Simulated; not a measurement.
**NbH₂O (sextet): wave-function methods side by side, def2-TZVPP**

Aim: climb from Hartree-Fock through coupled cluster for NbH₂O (sextet) at one geometry and basis, and see what each rung misses.

Method: def2-TZVPP, core rule «outside noble gas», up to 5 orbitals frozen; program: unnamed code, Gaussian basis.

To be run: UHF; CCSD(T) on ROHF; CCSD(T) on UHF; CCSDT(Q) on ROHF; CCSDT(Q) on UHF.

11 further runs of the same task are left out: 4 for a known fault of the program, 2 that didn't finish, 5 set aside as unsound or not needed.

### 1 What is computed

The geometry is a PBE0/def2-TZVP stationary point (not a proven minimum) of the parent state, kept for this charge and spin. No spin-orbit coupling is included. Elements past krypton take def2 core potentials.

4 atoms, charge 0, spin multiplicity 6.

Atoms are counted from 1 here; the program's logs count them from 0.

Bond lengths: Nb1–O2 2.220 Å, O2–H3 0.970 Å, O2–H4 0.970 Å. Angles: Nb1–O2–H3 110.4°, Nb1–O2–H4 110.4°, H3–O2–H4 107.2°.

As a file:

| atom | x (Å) | y (Å) | z (Å) |
| --- | --- | --- | --- |
| Nb1 | 0.00871 | 0.00000 | 0.36667 |
| O2 | -0.09521 | 0.00000 | -1.85071 |
| H3 | 0.35416 | 0.78035 | -2.21021 |
| H4 | 0.35416 | -0.78035 | -2.21021 |

In the tables R marks a restricted open-shell determinant and U an unrestricted one; energies count from the table's Hartree-Fock row.

### 2 UHF

in.yaml

```yaml
crystal:
  periodic: [false, false, false]
  atoms:
    - {symbol: Nb, position_ang: [0.008711, 0.000000, 0.366667]}
    - {symbol: O, position_ang: [-0.095208, -0.000001, -1.850705]}
    - {symbol: H, position_ang: [0.354164, 0.780350, -2.210214]}
    - {symbol: H, position_ang: [0.354163, -0.780354, -2.210213]}
basis:
  gaussian: {orbitals: def2-TZVPP}
magnetization: {spin_polarized: true, initial_magnetization: 5}
hamiltonian: {xc: hf}
output: {orbitals: {seedname: orbitals}}
```

Started as:

```sh
> dft run in.yaml --threads 1 --pin off --events-out ev --progress --plain --max-ram 4096MiB --backend cpu
```

What it wrote:

```text
Functional definition: HF
  name "HF"
  cite "Fock, Z. Phys. 61, 126 (1930) doi:10.1007/BF01340294"
  parent pbe
  exchange = exact_x
  correlation = 0
749 factors; their error is unknown
mean field evaluation 1: about -3599.9962 eV, gradient 2.1e1 eV
mean field evaluation 2: about -3602.0038 eV, gradient 9.9e0 eV
mean field evaluation 4: about -3602.5935 eV, gradient 1.6e0 eV
mean field evaluation 8: about -3602.6426 eV, gradient 1.4e-1 eV
mean field evaluation 16: about -3600.1242 eV, gradient 2.1e1 eV
mean field evaluation 32: about -3601.7211 eV, gradient 3.7e-2 eV
mean field evaluation 64: about -3602.1434 eV, gradient 3.5e0 eV
mean field evaluation 96: about -3602.7572 eV, gradient 1.8e-1 eV
mean field evaluation 128: about -3601.6899 eV, gradient 7.1e-2 eV
mean field evaluation 160: about -3601.7716 eV, gradient 4.7e-1 eV
mean field evaluation 192: about -3601.6327 eV, gradient 7.3e-1 eV
mean field evaluation 224: about -3601.2608 eV, gradient 2.3e0 eV
mean field evaluation 256: about -3600.2337 eV, gradient 1.5e1 eV
mean field evaluation 288: about -3601.7117 eV, gradient 4.6e-1 eV
mean field evaluation 320: about -3602.5453 eV, gradient 6.8e0 eV
mean field evaluation 352: about -3602.7079 eV, gradient 4.3e-1 eV
mean field -3602.75854003 eV, -132.3989343087 hartree, gradient 5.3e-6 eV, S^2 8.755466; 4 other end points of the search recorded, 0 dependent functions left out
reference -3602.75854003 eV, -132.3989343087 hartree; 14, 9 occupied and 101, 106 virtual orbitals, 749 factors
Total energy: -3602.75854003 eV, -132.3989343087 hartree
```

It took 8.5 s on 1 thread of AMD EPYC 7R13, shared host; peak memory 0.25 GiB.

From the report: ⟨S²⟩ of the determinant 8.755 (pure sextet: 8.75).

### 3 CCSD(T) on ROHF

Changes to in.yaml since step 2:

```diff
@@ -9,4 +9,4 @@
   gaussian: {orbitals: def2-TZVPP}
-magnetization: {spin_polarized: true, initial_magnetization: 5}
-hamiltonian: {xc: hf}
-output: {orbitals: {seedname: orbitals}}
+magnetization: {spin_polarized: false, initial_magnetization: 5}
+correlation: {method: ccsd_t, electrons: outside_noble_gas}
+output: {forces: true}
```

Started as:

```sh
> dft run in.yaml --threads 2 --pin off --events-out ev --progress --plain --max-ram 24576MiB --backend cuda --devices 0, --max-vram 18GiB
```

What it wrote:

```text
Functional definition: HF
  name "HF"
  cite "Fock, Z. Phys. 61, 126 (1930) doi:10.1007/BF01340294"
  parent pbe
  exchange = exact_x
  correlation = 0
733 factors; integrals over basis functions are off by at most 7.0e-4 eV
mean field evaluation 1: about -3600.6783 eV, gradient 2.9e1 eV
mean field evaluation 2: about -3600.6855 eV, gradient 2.9e1 eV
mean field evaluation 4: about -3602.5154 eV, gradient 3.7e0 eV
mean field evaluation 8: about -3602.6227 eV, gradient 4.9e-1 eV
mean field evaluation 16: about -3602.6312 eV, gradient 1.9e-6 eV
mean field evaluation 32: about -3600.6779 eV, gradient 2.9e1 eV
mean field evaluation 64: about -3602.0858 eV, gradient 1.4e0 eV
mean field evaluation 96: about -3602.6312 eV, gradient 2.8e-6 eV
mean field evaluation 128: about -3602.4970 eV, gradient 1.9e0 eV
mean field evaluation 160: about -3602.6289 eV, gradient 2.1e-1 eV
mean field evaluation 192: about -3602.2591 eV, gradient 1.8e0 eV
mean field evaluation 224: about -3601.6075 eV, gradient 2.4e-1 eV
mean field evaluation 256: about -3601.5751 eV, gradient 4.6e-3 eV
mean field evaluation 288: about -3601.5400 eV, gradient 3.1e-3 eV
mean field evaluation 320: about -3599.7273 eV, gradient 9.1e0 eV
mean field evaluation 352: about -3601.9052 eV, gradient 2.7e0 eV
mean field evaluation 384: about -3601.9334 eV, gradient 2.0e-1 eV
mean field evaluation 416: about -3601.4094 eV, gradient 8.8e-1 eV
mean field evaluation 448: about -3601.4019 eV, gradient 1.0e-3 eV
mean field evaluation 480: about -3601.4090 eV, gradient 1.8e-2 eV
mean field evaluation 512: about -3601.4163 eV, gradient 7.9e-3 eV
mean field evaluation 544: about -3601.1962 eV, gradient 1.0e-1 eV
mean field evaluation 576: about -3600.4536 eV, gradient 1.7e1 eV
mean field evaluation 608: about -3601.2898 eV, gradient 2.2e0 eV
mean field evaluation 640: about -3600.3204 eV, gradient 2.4e-4 eV
mean field evaluation 672: about -3597.6583 eV, gradient 2.4e0 eV
mean field evaluation 704: about -3602.1332 eV, gradient 7.0e-1 eV
mean field evaluation 736: about -3601.8914 eV, gradient 3.9e-1 eV
mean field evaluation 768: about -3601.8743 eV, gradient 4.9e-3 eV
mean field evaluation 800: about -3600.5547 eV, gradient 4.1e0 eV
mean field evaluation 832: about -3601.5348 eV, gradient 1.0e-1 eV
mean field evaluation 864: about -3601.4844 eV, gradient 5.9e-1 eV
mean field evaluation 896: about -3601.4020 eV, gradient 4.6e-2 eV
mean field evaluation 928: about -3601.3601 eV, gradient 1.2e0 eV
mean field evaluation 960: about -3601.2572 eV, gradient 6.6e-1 eV
mean field evaluation 992: about -3601.3724 eV, gradient 2.0e-1 eV
mean field -3602.63123834 eV, -132.3942560578 hartree, gradient 1.7e-6 eV, S^2 8.750000; 26 other end points of the search recorded, 0 dependent functions left out
mean field evaluation 1024: about -3602.2850 eV, gradient 5.5e0 eV
mean field evaluation 1056: about -3601.8809 eV, gradient 1.4e0 eV
mean field evaluation 1088: about -3602.2555 eV, gradient 5.7e-2 eV
mean field evaluation 1120: about -3602.2619 eV, gradient 7.4e-1 eV
determinant -3602.63123834 eV, -132.3942560578 hartree, with singles and doubles -3611.88297385 eV, -132.7342510667 hartree
determinant -3602.13420407 eV, -132.3759903853 hartree, with singles and doubles -3611.28802468 eV, -132.7123870882 hartree
determinant -3601.98150137 eV, -132.3703786647 hartree, with singles and doubles -3611.11764151 eV, -132.7061256221 hartree
determinant -3601.87497565 eV, -132.3664639166 hartree, with singles and doubles -3611.01595232 eV, -132.7023886131 hartree
determinant -3601.87427165 eV, -132.3664380452 hartree, with singles and doubles -3611.01496342 eV, -132.7023522718 hartree
determinant -3601.57510544 eV, -132.3554438896 hartree, with singles and doubles -3610.31458823 eV, -132.6766139584 hartree
determinant -3601.54000247 eV, -132.3541538794 hartree, with singles and doubles -3610.27415464 eV, -132.6751280513 hartree
determinant -3601.41629065 eV, -132.3496075539 hartree, with singles and doubles -3610.21039256 eV, -132.6727848379 hartree
determinant -3601.40907990 eV, -132.3493425636 hartree, with singles and doubles -3610.15725753 eV, -132.6708321616 hartree
determinant -3601.40193084 eV, -132.3490798404 hartree, with singles and doubles -3610.15242451 eV, -132.6706545514 hartree
determinant -3601.19677821 eV, -132.3415406205 hartree, with singles and doubles -3610.00886936 eV, -132.6653789971 hartree
determinant -3600.32044674 eV, -132.3093360329 hartree, with singles and doubles -3609.34159278 eV, -132.6408570352 hartree
determinant -3600.14199633 eV, -132.3027781011 hartree, with singles and doubles -3609.25767586 eV, -132.6377731450 hartree
5 core orbitals not correlated: weight in the atoms' cores, before any rotation towards them, 0.838 or more for the frozen orbitals, at most 0.160 for the correlated occupied ones
reference -3602.63123834 eV, -132.3942560578 hartree; 9, 4 occupied and 101, 106 virtual orbitals, 733 factors
second order -8.81070383 eV of doubles, -0.00469194 eV of singles
cycle   1  -9.17674964 eV  change   -5.8e-1 eV  update   2.0e-2
cycle   2  -9.19454566 eV  change   -1.8e-2 eV  update   6.1e-3
cycle   3  -9.19438368 eV  change    1.6e-4 eV  update   3.3e-3
cycle   4  -9.19530141 eV  change   -9.2e-4 eV  update   1.5e-3
cycle   5  -9.19583399 eV  change   -5.3e-4 eV  update   7.2e-4
cycle   6  -9.19582565 eV  change    8.3e-6 eV  update   3.8e-4
cycle   7  -9.19588154 eV  change   -5.6e-5 eV  update   2.4e-4
cycle   8  -9.19595252 eV  change   -7.1e-5 eV  update   1.7e-4
cycle   9  -9.19595172 eV  change    8.0e-7 eV  update   1.4e-4
cycle  10  -9.19596225 eV  change   -1.1e-5 eV  update   1.1e-4
cycle  11  -9.19599989 eV  change   -3.8e-5 eV  update   8.1e-5
cycle  12  -9.19596988 eV  change    3.0e-5 eV  update   5.5e-5
cycle  13  -9.19597174 eV  change   -1.9e-6 eV  update   2.9e-5
cycle  14  -9.19596345 eV  change    8.3e-6 eV  update   1.8e-5
cycle  15  -9.19596076 eV  change    2.7e-6 eV  update   1.3e-5
cycle  16  -9.19596356 eV  change   -2.8e-6 eV  update   1.0e-5
cycle  17  -9.19596448 eV  change   -9.3e-7 eV  update   7.1e-6
cycle  18  -9.19596439 eV  change    9.0e-8 eV  update   4.5e-6
cycle  19  -9.19596438 eV  change    1.8e-8 eV  update   3.0e-6
cycle  20  -9.19596387 eV  change    5.0e-7 eV  update   2.0e-6
cycle  21  -9.19596378 eV  change    8.7e-8 eV  update   1.2e-6
cycle  22  -9.19596375 eV  change    3.0e-8 eV  update   6.2e-7
cycle  23  -9.19596360 eV  change    1.5e-7 eV  update   3.4e-7
cycle  24  -9.19596362 eV  change   -1.8e-8 eV  update   2.3e-7
perturbative correction -0.29265153 eV, -0.0107547453 hartree
the calculation of the forces begins
Total energy: -3612.11985349 eV, -132.7429562329 hartree
Atom 0 at     0.008711     0.000000     0.366667 Å, force     0.009667     0.000000     0.745224 eV/Å
Atom 1 at    -0.095208    -0.000001    -1.850705 Å, force     0.110167    -0.000001    -0.716457 eV/Å
Atom 2 at     0.354164     0.780350    -2.210214 Å, force    -0.059917    -0.318844    -0.014383 eV/Å
Atom 3 at     0.354163    -0.780354    -2.210213 Å, force    -0.059917     0.318844    -0.014384 eV/Å
Dipole moment:     0.128759    -0.000001    -0.681468 e Å
```

Run time: 36 s. Hardware: 1 × H100 (card shared with other runs) with 2 threads of AMD EPYC 7R13, shared host; peak host memory 1.1 GiB.

From the report: correlation -9.4886 eV; T1 0.021; largest double amplitude 0.03.

### 4 CCSD(T) on UHF

Changes to in.yaml since step 3:

```diff
@@ -9,3 +9,3 @@
   gaussian: {orbitals: def2-TZVPP}
-magnetization: {spin_polarized: false, initial_magnetization: 5}
+magnetization: {spin_polarized: true, initial_magnetization: 5}
 correlation: {method: ccsd_t, electrons: outside_noble_gas}
```

The command is unchanged.

What it wrote:

```text
Functional definition: HF
  name "HF"
  cite "Fock, Z. Phys. 61, 126 (1930) doi:10.1007/BF01340294"
  parent pbe
  exchange = exact_x
  correlation = 0
733 factors; integrals over basis functions are off by at most 7.0e-4 eV
mean field evaluation 1: about -3600.0994 eV, gradient 2.1e1 eV
mean field evaluation 2: about -3600.1069 eV, gradient 2.1e1 eV
mean field evaluation 4: about -3602.5704 eV, gradient 3.6e0 eV
mean field evaluation 8: about -3602.7547 eV, gradient 3.0e-1 eV
mean field evaluation 16: about -3602.7587 eV, gradient 2.4e-6 eV
mean field evaluation 32: about -3601.7218 eV, gradient 3.0e-2 eV
mean field evaluation 64: about -3601.6477 eV, gradient 1.6e0 eV
mean field evaluation 96: about -3602.3969 eV, gradient 2.1e0 eV
mean field evaluation 128: about -3602.2410 eV, gradient 5.0e0 eV
mean field evaluation 160: about -3602.7585 eV, gradient 2.4e-1 eV
mean field evaluation 192: about -3601.3481 eV, gradient 3.8e0 eV
mean field evaluation 224: about -3601.6902 eV, gradient 7.5e-2 eV
mean field evaluation 256: about -3601.7223 eV, gradient 2.1e-2 eV
mean field evaluation 288: about -3601.5767 eV, gradient 1.6e0 eV
mean field evaluation 320: about -3601.6785 eV, gradient 7.9e-1 eV
mean field evaluation 352: about -3601.6629 eV, gradient 5.2e-1 eV
mean field evaluation 384: about -3601.7902 eV, gradient 1.2e0 eV
mean field evaluation 416: about -3601.6001 eV, gradient 6.4e-1 eV
mean field evaluation 448: about -3602.2555 eV, gradient 1.3e-2 eV
mean field evaluation 480: about -3601.5476 eV, gradient 6.4e-2 eV
mean field evaluation 512: about -3601.9997 eV, gradient 1.5e0 eV
mean field evaluation 544: about -3599.8646 eV, gradient 7.4e0 eV
mean field evaluation 576: about -3602.0299 eV, gradient 2.0e-1 eV
mean field evaluation 608: about -3602.0064 eV, gradient 3.5e-1 eV
mean field evaluation 640: about -3602.0890 eV, gradient 1.0e-1 eV
mean field -3602.75871666 eV, -132.3989407996 hartree, gradient 3.2e-6 eV, S^2 8.755466; 23 other end points of the search recorded, 0 dependent functions left out
determinant -3602.75871666 eV, -132.3989407996 hartree, with singles and doubles -3611.98451327 eV, -132.7379825717 hartree
determinant -3602.25542428 eV, -132.3804451458 hartree, with singles and doubles -3611.38309028 eV, -132.7158806845 hartree
determinant -3602.10039535 eV, -132.3747479379 hartree, with singles and doubles -3611.21279217 eV, -132.7096223442 hartree
determinant -3602.00692949 eV, -132.3713131307 hartree, with singles and doubles -3611.11849866 eV, -132.7061571219 hartree
determinant -3601.72277181 eV, -132.3608705288 hartree, with singles and doubles -3610.42903518 eV, -132.6808198061 hartree
determinant -3601.69021756 eV, -132.3596741819 hartree, with singles and doubles -3610.39624397 eV, -132.6796147514 hartree
determinant -3601.55654328 eV, -132.3547617427 hartree, with singles and doubles -3610.28068019 eV, -132.6753678610 hartree
determinant -3601.55130746 eV, -132.3545693300 hartree, with singles and doubles -3610.27614842 eV, -132.6752013214 hartree
determinant -3601.54627025 eV, -132.3543842160 hartree, with singles and doubles -3610.30781140 eV, -132.6763649145 hartree
determinant -3601.32109796 eV, -132.3461092871 hartree, with singles and doubles -3610.10276780 eV, -132.6688297010 hartree
5 core orbitals not correlated: weight in the atoms' cores, before any rotation towards them, 0.855 or more for the frozen orbitals, at most 0.143 for the correlated occupied ones
reference -3602.75871666 eV, -132.3989407996 hartree; 9, 4 occupied and 101, 106 virtual orbitals, 733 factors
second order -8.79887875 eV of doubles, -0.00000000 eV of singles
cycle   1  -9.15388763 eV  change   -5.8e-1 eV  update   2.1e-2
cycle   2  -9.17296452 eV  change   -1.9e-2 eV  update   6.7e-3
cycle   3  -9.17301372 eV  change   -4.9e-5 eV  update   3.7e-3
cycle   4  -9.17416232 eV  change   -1.1e-3 eV  update   1.6e-3
cycle   5  -9.17467004 eV  change   -5.1e-4 eV  update   7.3e-4
cycle   6  -9.17461168 eV  change    5.8e-5 eV  update   3.5e-4
cycle   7  -9.17464097 eV  change   -2.9e-5 eV  update   2.1e-4
cycle   8  -9.17469699 eV  change   -5.6e-5 eV  update   1.5e-4
cycle   9  -9.17469426 eV  change    2.7e-6 eV  update   1.1e-4
cycle  10  -9.17470861 eV  change   -1.4e-5 eV  update   8.2e-5
cycle  11  -9.17474113 eV  change   -3.3e-5 eV  update   5.9e-5
cycle  12  -9.17471916 eV  change    2.2e-5 eV  update   4.0e-5
cycle  13  -9.17471951 eV  change   -3.5e-7 eV  update   2.2e-5
cycle  14  -9.17471140 eV  change    8.1e-6 eV  update   1.2e-5
cycle  15  -9.17470863 eV  change    2.8e-6 eV  update   8.5e-6
cycle  16  -9.17471038 eV  change   -1.7e-6 eV  update   6.4e-6
cycle  17  -9.17471116 eV  change   -7.8e-7 eV  update   4.5e-6
cycle  18  -9.17471132 eV  change   -1.6e-7 eV  update   2.8e-6
cycle  19  -9.17471149 eV  change   -1.7e-7 eV  update   1.8e-6
cycle  20  -9.17471108 eV  change    4.2e-7 eV  update   1.2e-6
cycle  21  -9.17471101 eV  change    6.7e-8 eV  update   7.3e-7
cycle  22  -9.17471106 eV  change   -5.6e-8 eV  update   4.0e-7
cycle  23  -9.17471098 eV  change    8.4e-8 eV  update   2.1e-7
perturbative correction -0.29148349 eV, -0.0107118206 hartree
the calculation of the forces begins
Total energy: -3612.22491113 eV, -132.7468170299 hartree
Atom 0 at     0.008711     0.000000     0.366667 Å, force     0.009946     0.000000     0.756709 eV/Å
Atom 1 at    -0.095208    -0.000001    -1.850705 Å, force     0.110974    -0.000001    -0.727532 eV/Å
Atom 2 at     0.354164     0.780350    -2.210214 Å, force    -0.060460    -0.320320    -0.014588 eV/Å
Atom 3 at     0.354163    -0.780354    -2.210213 Å, force    -0.060460     0.320320    -0.014589 eV/Å
Dipole moment:     0.131452    -0.000001    -0.680215 e Å
```

Run time: 27 s. Hardware: 1 × H100 (card shared with other runs) with 2 threads of AMD EPYC 7R13, shared host; peak host memory 1.1 GiB.

From the report: ⟨S²⟩ of the determinant 8.755 (pure sextet: 8.75); correlation -9.4662 eV; T1 0.019; largest double amplitude 0.03.

(Part 1 of 2 ends here.)
